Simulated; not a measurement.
**GaSbTeSe2: a closer look at a trial structure**

The task, for GaSbTeSe2: compute bands, density of states and charges, tighten the relaxation and test it by its phonons.

Method: DFT PBE, scalar-relativistic, plane waves, PAW.

2 further runs of the same task are left out: 1 that didn't finish, 1 set aside as unsound or not needed.

### Step 1. The starting structure

The structure is trigonal, space group P3m1 (No. 156). The conventional cell has a = 4.074 Å, b = 4.074 Å, c = 10.856 Å, α = 90.00°, β = 90.00°, γ = 120.00°. Ga (site symmetry 3m) has 4 Se at 2.38 to 2.57 Å as nearest neighbours. Sb (site symmetry 3m) is surrounded by 3 Se at 2.96 Å and 3 Te at 2.98 Å. Around Te (site symmetry 3m) lie 3 Sb at 2.98 Å. Around Se (site symmetry 3m) lie 3 Ga at 2.57 Å. Se (site symmetry 3m) has 1 Ga at 2.38 Å and 3 Sb at 2.96 Å as nearest neighbours.

Structure file:

```xyz
5
Lattice="4.0741 0.0000 0.0000 -2.0370 3.5283 0.0000 0.0000 0.0000 10.8564" Properties=species:S:1:pos:R:3 pbc="T T T"
Ga    2.0370    1.1761    4.2090
Sb    0.0000    2.3522    8.3838
Te    0.0000    0.0000   10.2156
Se    0.0000    2.3522    3.1730
Se    2.0370    1.1761    6.5877
```

It is the end of an earlier relaxation with the same method, from a database cell with other species swapped in; it needn't be the stable form of this composition. At a tolerance of 0.05 Å it has space group P3m1 (No. 156); it has 31.21 Å³/atom, an uncorrected energy of -0.32 eV/atom over the elements.

### Step 2. Bands, states and charges

File input.yaml:

```yaml
crystal:
  lattice:
    - [4.0740869793, 0.0, 0.0]
    - [-2.0370434896, 3.5282628213, 0.0]
    - [0.0, 0.0, 10.8563858678]
  atoms:
    - { symbol: Ga, position: [0.6666666667, 0.3333333333, 0.3876995526] }
    - { symbol: Sb, position: [0.3333333333, 0.6666666667, 0.7722485701] }
    - { symbol: Te, position: [0.0, 0.0, 0.9409795957] }
    - { symbol: Se, position: [0.3333333333, 0.6666666667, 0.292265864] }
    - { symbol: Se, position: [0.6666666667, 0.3333333333, 0.6068064478] }
basis:
  ecutwfc: 420
kpoints:
  mp_grid: { grid: [12, 12, 4] }
  band_path:
    path:
      - [[0.0, 0.0, 0.0], [0.5, 0.0, 0.0], [0.33333333, 0.33333333, 0.0], [0.0, 0.0, 0.0], [0.0, 0.0, 0.5], [0.5, 0.0, 0.5], [0.33333333, 0.33333333, 0.5], [0.0, 0.0, 0.5]]
      - [[0.5, 0.0, 0.5], [0.5, 0.0, 0.0]]
      - [[0.33333333, 0.33333333, 0.5], [0.33333333, 0.33333333, 0.0]]
    npoints: 14
hamiltonian:
  xc: pbe
scf:
  occupations: { method: gaussian, width: 0.1 }
  n_extra_bands: 12
output:
  forces: true
  stress: true
  eigenvalues: true
  populations: true
  dos: { projected: true, de: 0.02, nscf_kmesh: { grid: [15, 15, 5] } }
  bader: true
  write_density: true
  write_potential: true
  elf: true
  volumetric_format: npy
```

Launch:

```bash
$ dft run input.yaml --threads 1 --pin off --max-ram 2560MiB --backend cpu --events-out ev --progress --plain --runs-dir out
```

The log of the run:

```text
Warning: RAYON_NUM_THREADS=1 ignored (pool sized by the plan → 1); use --threads N
scf.n_extra_bands = 12 over 38 filled bands (N_el = 76.0): the run solves 50 bands
Engine: dft, x86_64-unknown-linux-gnu
Pseudopotentials: kind: paw
Pseudopotential: Ga, paw, valence charge 13, recommended cutoff 420 eV (normal), Ga.paw
Pseudopotential: Sb, paw, valence charge 15, recommended cutoff 420 eV (normal), Sb.paw
Pseudopotential: Te, paw, valence charge 16, recommended cutoff 420 eV (normal), Te.paw
Pseudopotential: Se, paw, valence charge 16, recommended cutoff 420 eV (normal), Se.paw
Functional definition: PBE
  parameter kappa = 0.804
  parameter beta = 0.06672455060314922
  exchange = pbe_x(kappa = kappa, mu = beta*pi^2/3)
  correlation = pbe_c(beta = beta)
Crystal: 5 atoms, lattice volume = 156.055 Å³
Basis set: ecut = 420 eV, 3061 PW (Γ), exchange–correlation on 60×60×150 points (8 copies of the dense FFT grid, shifted against one another)
Bands: 50, of which v1, the nominal top of the filled ones, is band 38 counted from 1 (37 counted from 0)
Symmetry: 6 space group operations
Space group: P3m1 (ITA 156), of the structure as read, at distance tolerance 5.4e-5 Å
k-points: 69 of 576 (time reversal used)
Non-local potential: Ga, projectors of the file, l = 0: 2, l = 1: 2, l = 2: 3, l = 3: 1
Non-local potential: Sb, projectors of the file, l = 0: 2, l = 1: 2, l = 2: 2, l = 3: 2
Non-local potential: Te, projectors of the file, l = 0: 2, l = 1: 2, l = 2: 2, l = 3: 2
Non-local potential: Se, projectors of the file, l = 0: 2, l = 1: 2, l = 2: 3, l = 3: 1
PAW form: soft (Blöchl's): semilocal exchange-correlation on the pseudo side does not see the compensation charge
PAW one-centre angular grid: Ga, 590 points (default); XC on 64 Gauss nodes
PAW one-centre angular grid: Sb, 590 points (default); XC on 64 Gauss nodes
PAW one-centre angular grid: Te, 590 points (default); XC on 64 Gauss nodes
PAW one-centre angular grid: Se, 590 points (default); XC on 64 Gauss nodes
Initial density: superposition of atomic densities (neutral atoms: chi_scale 0, normalization atom), corrected by the library's trained network
Initial wavefunctions: pseudopotential atomic-orbital guess
Functional: x = pbe(κ = 0.804, μ = 0.2195149727645171), c = pbe(β = 0.06672455060314922)
SCF iter   1: F=—  HF=-28187.220830 eV  |F-HF|=—  |Δ(HF+E_count)|=         —  Δρ=1.66e-3  dr2=1.21e-2  ethr=1.77e-3  ⟨swp⟩=7.6  Hψ=14723  notcnv=0  defer=122
preconditioner: auto → Resta (q_TF=auto, 2.420 Å⁻¹)  ε∞=2.9  [insulator: Δε(μ)=0.167 eV  Ē_g=13.096 eV  σ=0.100 eV  W_gap=0.76  n_scr=38 (ndim 8)  ℏωp=17.8 eV  f_vac=0.140  D(μ)=0.16/eV (n_scr^D=0)  ε∞_Penn≈2.9]
SCF iter   2: F=—  HF=-28187.218477 eV  |F-HF|=—  |Δ(HF+E_count)|=   2.35e-3  Δρ=1.00e-3  dr2=3.49e-3  ethr=1.59e-5  ⟨swp⟩=2.0  Hψ=5553  notcnv=0  defer=145
SCF iter   3: F=—  HF=-28187.218413 eV  |F-HF|=—  |Δ(HF+E_count)|=   6.33e-5  Δρ=5.48e-4  dr2=1.52e-3  ethr=4.60e-6  ⟨swp⟩=2.0  Hψ=3446  notcnv=0  defer=145
SCF iter   4: F=—  HF=-28187.218414 eV  |F-HF|=—  |Δ(HF+E_count)|=   6.22e-7  Δρ=2.15e-4  dr2=1.32e-4  ethr=2.00e-6  ⟨swp⟩=2.0  Hψ=3412  notcnv=0  defer=145
SCF iter   5: F=—  HF=-28187.218434 eV  |F-HF|=—  |Δ(HF+E_count)|=   2.04e-5  Δρ=8.65e-5  dr2=1.42e-5  ethr=1.74e-7  ⟨swp⟩=2.0  Hψ=4259  notcnv=0  defer=145
SCF iter   6: F=—  HF=-28187.218448 eV  |F-HF|=—  |Δ(HF+E_count)|=   1.35e-5  Δρ=3.47e-5  dr2=2.25e-6  ethr=1.86e-8  ⟨swp⟩=2.0  Hψ=4262  notcnv=0  defer=145
SCF iter   7: F=—  HF=-28187.218450 eV  |F-HF|=—  |Δ(HF+E_count)|=   2.60e-6  Δρ=1.18e-5  dr2=2.27e-7  ethr=2.95e-9  ⟨swp⟩=2.0  Hψ=4262  notcnv=0  defer=145
SCF iter   8: F=—  HF=-28187.218451 eV  |F-HF|=—  |Δ(HF+E_count)|=   4.27e-7  Δρ=5.32e-6  dr2=1.67e-7  ethr=1.32e-10  ⟨swp⟩=16.1  Hψ=26887  notcnv=0
SCF iter   9: F=-28187.218451 eV  HF=-28187.218451 eV  |F-HF|=1.20e-8  |Δ(HF+E_count)|=   7.69e-9  Δρ=1.70e-6  dr2=6.04e-9  ethr=1.32e-10  ⟨swp⟩=7.0  Hψ=20344  notcnv=0
SCF 1 converged in 9 iterations: F = -28187.218451 eV  dr2 = 6.04e-9
NSCF: frozen V_eff on 129 k-points
NSCF: frozen V_eff on 119 k-points
SCF converged after 9 iterations
Free energy (F): -28187.218451 eV
Harris-Foulkes:  -28187.218451 eV  (|F-HF|=1.20e-8)
Internal energy: -28187.217383 eV  (E = F + TS)
E sigma→0 (E₀):  -28187.217917 eV
Entropy (-TS):   -0.001068 eV (-0.214 meV/atom)
Fermi energy:    6.785726 eV
--- Per-component energies (eV) ---
  E_band       = -1395.136842
  E_kinetic    = 736.169660
  E_local      = -11513.773965  (includes V_loc(G=0)·N_el)
  E_nonlocal   = -714.623355
  E_hartree    = 5698.144786
  E_xc         = -538.161198
  E_vxc        = -451.724027  (∫ρ·V_xc dr)
  E_paw        = -15048.982120  (= ΣΔE_a)
  E_vpaw       = -847.473808  (= ΣTr[D̂ρ^β])
  E_aug_tail   = -0.001493  (compensation charges beyond the density's cutoff)
  E_ewald      = -6805.989697
  E_smearing   = -0.001068  (= −TS)
  E_closure    = 0.000000  (closes the sum)
  Σ components = -28187.218451   (vs F -28187.218451, Δ=0.00e0)
--- Forces (eV/Å), atoms counted from 1 ---
  atom   1  Ga     0.00000000     0.00000000    -0.00010915
  atom   2  Sb     0.00000000     0.00000000     0.00042039
  atom   3  Te     0.00000000     0.00000000    -0.00072124
  atom   4  Se     0.00000000    -0.00000000     0.00046580
  atom   5  Se    -0.00000000    -0.00000000    -0.00005525
  max |Σ_I F_I| component: 5.56e-7 eV/Å
--- Stress (GPa, compression-positive) ---
       -0.000248       0.000000       0.000000
        0.000000      -0.000248       0.000000
        0.000000       0.000000       0.001422
  P = ⅓ Tr σ = 0.0003 GPa (0.003 kbar)
--- Band table (eV; the first three rows and the last of 69) ---
  k-point 0: bands = ["-41.3689", "-41.3689", "-41.2916", "-41.2916", "-41.2662", "-40.5454", "-40.5029", "-40.5029", "-40.3903", "-40.3903", "-29.6936", "-29.6934", "-29.6934", "-29.6858", "-29.6858", "-22.4569", "-22.4569", "-22.4541", "-22.4473", "-22.4473", "-8.8217", "-8.7306", "-8.7306", "-8.6804", "-8.6804", "-7.1790", "-6.4769", "-5.1257", "-1.1896", "1.4397", "4.5486", "4.5486", "4.7803", "5.4605", "5.4605", "5.5282", "6.2414", "6.2414", "6.9042", "8.3823", "8.7611", "8.7611", "10.5524", "10.5524", "11.3377", "12.4512", "13.0768", "13.7403", "13.7403", "14.2605"]
  k-point 1: bands = ["-41.3689", "-41.3689", "-41.2916", "-41.2916", "-41.2662", "-40.5454", "-40.5029", "-40.5029", "-40.3903", "-40.3903", "-29.6936", "-29.6934", "-29.6934", "-29.6858", "-29.6858", "-22.4569", "-22.4569", "-22.4541", "-22.4473", "-22.4473", "-8.8217", "-8.7306", "-8.7306", "-8.6804", "-8.6804", "-7.1751", "-6.4874", "-5.1133", "-1.2252", "1.5427", "4.4045", "4.5495", "4.5495", "5.4557", "5.4557", "5.9594", "6.2478", "6.2478", "6.8189", "8.3336", "8.7503", "8.7503", "10.5706", "10.5706", "11.3656", "12.2224", "13.3845", "13.7626", "13.7626", "14.2549"]
  k-point 2: bands = ["-41.3689", "-41.3689", "-41.2916", "-41.2916", "-41.2662", "-40.5454", "-40.5029", "-40.5029", "-40.3903", "-40.3903", "-29.6936", "-29.6934", "-29.6934", "-29.6858", "-29.6858", "-22.4569", "-22.4569", "-22.4541", "-22.4473", "-22.4473", "-8.8218", "-8.7306", "-8.7306", "-8.6804", "-8.6804", "-7.1711", "-6.4979", "-5.1010", "-1.2595", "1.6531", "4.1421", "4.5505", "4.5505", "5.4510", "5.4510", "6.2541", "6.2541", "6.4133", "6.5906", "8.2834", "8.7396", "8.7396", "10.5889", "10.5889", "11.3869", "12.0947", "13.5481", "13.7861", "13.7861", "14.3216"]
  k-point 68: bands = ["-41.3687", "-41.3687", "-41.2916", "-41.2916", "-41.2660", "-40.5453", "-40.5030", "-40.5030", "-40.3902", "-40.3902", "-29.6939", "-29.6939", "-29.6918", "-29.6841", "-29.6839", "-22.4539", "-22.4527", "-22.4502", "-22.4502", "-22.4492", "-8.8442", "-8.7845", "-8.7162", "-8.6841", "-8.6829", "-6.0850", "-5.6561", "-3.6639", "-2.4129", "-0.2391", "2.2021", "2.2743", "2.8504", "3.0013", "3.9828", "4.1154", "5.0853", "6.4478", "7.9289", "9.4623", "9.7137", "9.8319", "10.8002", "12.1197", "12.3576", "13.7010", "13.9487", "13.9585", "14.0422", "14.2334"]
--- Löwdin populations: 5 sites ---
  site symbol       q [e]
     0     Ga     12.7838
     1     Sb     14.5597
     2     Te     16.1076
     3     Se     16.0740
     4     Se     16.2902
  spilling = 0.002431 (of n_electrons = 76.000000)
--- Bader charges: 5 sites ---
  site symbol  charge [e]  shift [e]
     0     Ga      0.9350     0.0003
     1     Sb      0.7478     0.0000
     2     Te     -0.3517     0.0000
     3     Se     -0.6387     0.0002
     4     Se     -0.6923     0.0004
  estimated error of the sums over rays = 4.1e-4 e
```

It took 2 min on 1 thread of Intel Xeon 6975P-C (Granite Rapids), shared host; peak memory 0.93 GiB.

Per atom:

| atom | Löwdin electrons | Bader charge (e) | Bader volume (Å³) |
| --- | --- | --- | --- |
| Ga1 | 12.78 | +0.94 | 17.5 |
| Sb2 | 14.56 | +0.75 | 23.9 |
| Te3 | 16.11 | -0.35 | 43.5 |
| Se4 | 16.07 | -0.64 | 38.4 |
| Se5 | 16.29 | -0.69 | 32.2 |

The Löwdin counts miss 0.18 of the 76 electrons, which the atomic orbitals do not span, so they are no charges.

bands.tsv at the labelled points (eV, zero at the Fermi level; the bands nearest the Fermi level):

```
point  band 35  band 36  band 37  band 38  band 39  band 40  band 41  band 42
    Γ    -1.32    -1.26    -0.54    -0.54     0.12     1.60     1.98     1.98
    M    -2.69    -2.10    -1.51    -1.02     0.83     1.72     2.62     2.75
    K    -2.68    -2.48    -1.56    -0.59     0.80     2.19     3.28     3.39
    Γ    -1.32    -1.26    -0.54    -0.54     0.12     1.60     1.98     1.98
    A    -1.33    -0.53    -0.53    -0.37    -0.20     1.50     1.95     1.95
    L    -2.73    -1.76    -1.29    -0.98     0.41     1.53     2.66     2.70
    H    -2.80    -2.67    -1.70    -0.34     1.14     2.68     2.93     3.05
    A    -1.33    -0.53    -0.53    -0.37    -0.20     1.50     1.95     1.95
    L    -2.73    -1.76    -1.29    -0.98     0.41     1.53     2.66     2.70
    M    -2.69    -2.10    -1.51    -1.02     0.83     1.72     2.62     2.75
    H    -2.80    -2.67    -1.70    -0.34     1.14     2.68     2.93     3.05
    K    -2.68    -2.48    -1.56    -0.59     0.80     2.19     3.28     3.39
```

States per cell in windows of 1 eV, from dos.tsv and pdos.tsv (zero at the Fermi level):

```
from  to  total  Ga 4s  Ga 4p  Sb 5p  Te 5p  Se 4p
  -8  -7   0.28   0.10   0.01   0.01   0.01   0.10
  -7  -6   1.31   0.58   0.03   0.03   0.01   0.54
  -6  -5   0.48   0.17   0.01   0.01   0.01   0.17
  -5  -4   2.12   0.01   0.27   0.55   0.33   0.91
  -4  -3   3.91   0.03   0.49   0.70   0.60   1.97
  -3  -2   4.37   0.02   0.29   0.67   0.93   2.29
  -2  -1   3.17   0.01   0.05   0.22   1.15   1.60
  -1   0   2.43   0.03   0.05   0.11   0.97   0.98
   0   1   1.03   0.26   0.10   0.11   0.12   0.32
   1   2   1.99   0.24   0.21   0.58   0.35   0.37
   2   3   4.27   0.11   0.50   1.69   0.90   0.62
   3   4   2.45   0.09   0.70   0.51   0.24   0.51
   4   5   2.70   0.02   0.93   0.13   0.05   0.40
   5   6   2.98   0.02   0.90   0.08   0.03   0.38
```

A further 58 or so states lie below the table's range.

Density in a lattice plane of the grid's cell (edges 4.07 and 10.86 Å, at 0.333 of the third edge), which holds Ga and Se.

Ten even steps from '0' (0.00 e/Å³) to '9' (34.16 e/Å³):
```
0000000000
0000000000
0000000000
0000000000
0000000000
0000000000
0000001200
0000006910
0000000000
0000000000
0000000000
0000006900
0000001200
0000000000
0000000000
0000000000
0000000000
0000000000
0000000000
0000000000
```
Columns run along the first of these edges and rows up along the second, over one cell in 10 and 20 even steps from the bottom left corner. Atoms in the plane (fractional): Ga at (0.67, 0.39), Se at (0.67, 0.61).

ELF in the same plane.

Ten even steps from '0' (0.00) to '9' (0.81):
```
7777620015
7887520014
5776310002
4555310002
4554212212
3333478875
5114897699
8105993189
6104898798
2001477875
1001232233
3333320112
6776421023
7777532224
6787421113
4664200001
0000000000
0000000000
4665300002
7888510014
```
Columns run along the first of these edges and rows up along the second, over one cell in 10 and 20 even steps from the bottom left corner. Atoms in the plane (fractional): Ga at (0.67, 0.39), Se at (0.67, 0.61).

Both are smooth fields of the valence electrons: close to the nuclei they are not physical.

The highest ELF values outside the cores: 0.89 beside Se, off the lines to its neighbours, 1.0 Å from Se; 0.83 in the shell around Se, 0.9 Å from Se; 0.81 on the Se–Ga line, 0.9 Å from Se.

[end of part 1 of 3]
